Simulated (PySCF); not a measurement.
**C₉H₁₀: NMR shifts**

What NMR shifts should C₉H₁₀ (`c1ccc(C2CC2)cc1`) show?

Programs: PySCF 2.14.0, with density-fitted response routines of our own. Each step states its level of theory. These are calculated values for one molecule in the gas phase, unless marked as measured. Atoms are numbered from 0 throughout.

### Step 1. The starting structure

19 atoms, charge 0, multiplicity 1; geometry from: GFN2-xTB.

Bonds of the start (Å): C0–C1 1.38, C1–C2 1.38, C2–C3 1.39, C3–C4 1.48, C4–C5 1.51, C5–C6 1.49, C3–C7 1.39, C7–C8 1.38, C8–C0 1.38, C6–C4 1.51, C0–H9 1.08, C1–H10 1.08, C2–H11 1.08, C4–H12 1.08, C5–H13 1.08, C5–H14 1.08, C6–H15 1.08, C6–H16 1.08, C7–H17 1.08, C8–H18 1.08.

### Step 2. Nuclear shieldings: PBE0/pcSseg-1

Job settings and geometry (Å):

```
{"job": {"kind": "nmr", "xc": "PBE0", "basis": "pcSseg-1"}, "charge": 0, "multiplicity": 1}
C      2.793467    -0.050866    -0.211941
C      2.206608     1.062549    -0.787869
C      0.832874     1.215988    -0.759020
C      0.018019     0.264088    -0.152722
C     -1.447028     0.463981    -0.139206
C     -2.280963     0.031239     1.038924
C     -2.393515    -0.702544    -0.255225
C      0.621026    -0.849472     0.425078
C      1.994432    -1.005638     0.393394
H      3.866154    -0.174173    -0.234934
H      2.820670     1.814796    -1.261846
H      0.382625     2.087447    -1.213669
H     -1.757745     1.378640    -0.631006
H     -3.096316     0.670100     1.343131
H     -1.776855    -0.449030     1.863705
H     -1.968244    -1.691803    -0.326194
H     -3.286509    -0.572353    -0.847745
H      0.016958    -1.605073     0.905526
H      2.444539    -1.878626     0.844159
```

Method: GIAO PBE0/pcSseg-1 NMR shielding, non-relativistic, gas phase.

Predict these results of the whole session: ¹³C shifts against TMS (PBE0/pcSseg-1, means over atoms taken as alike); ¹H shifts against TMS (PBE0/pcSseg-1, means over atoms taken as alike).

**Answer**, as computed:

```
                                                               quantity                                                  value
¹³C shifts against TMS (PBE0/pcSseg-1, means over atoms taken as alike)             150.8, 133.9, 130.6, 129.6, 19.0, 14.6 ppm
 ¹H shifts against TMS (PBE0/pcSseg-1, means over atoms taken as alike)                 7.55, 7.41, 7.20, 1.71, 1.05, 0.65 ppm
                               measured, and computed on the same scale  C4 δ 15.3, 19.0; C5 δ 9.2, 14.6; H12 δ 1.83, 1.71 ppm
```

What this shows: Against the measured ¹³C shifts the unscaled results are off by 4.6 ppm on average (signed mean +4.6, 2 signals). The one measured ¹H shift is missed by -0.12 ppm (computed less measured, unscaled). Vibration, temperature and solvent are missing from the calculation, and it holds one conformer, so part of the miss against the measured shifts is not the functional's. NICS(1)zz of -28 ppm above the planar ring from C0 marks a diatropic (aromatic) ring current.

**Sources of the measured values.**

From Pretsch, Buehlmann, Badertscher, Structure Determination of Organic Compounds, 4th ed. (2009), for a solution: ¹³C shift of C4 against TMS 15.3 ppm; ¹³C shift of C5, C6 against TMS 9.2 ppm; ¹H shift of H12 against TMS 1.83 ppm.

Run time: the PBE0/pcSseg-1 NMR shielding run behind this (19 atoms in its input) took 38 s (wall time) on one thread (processor not recorded).
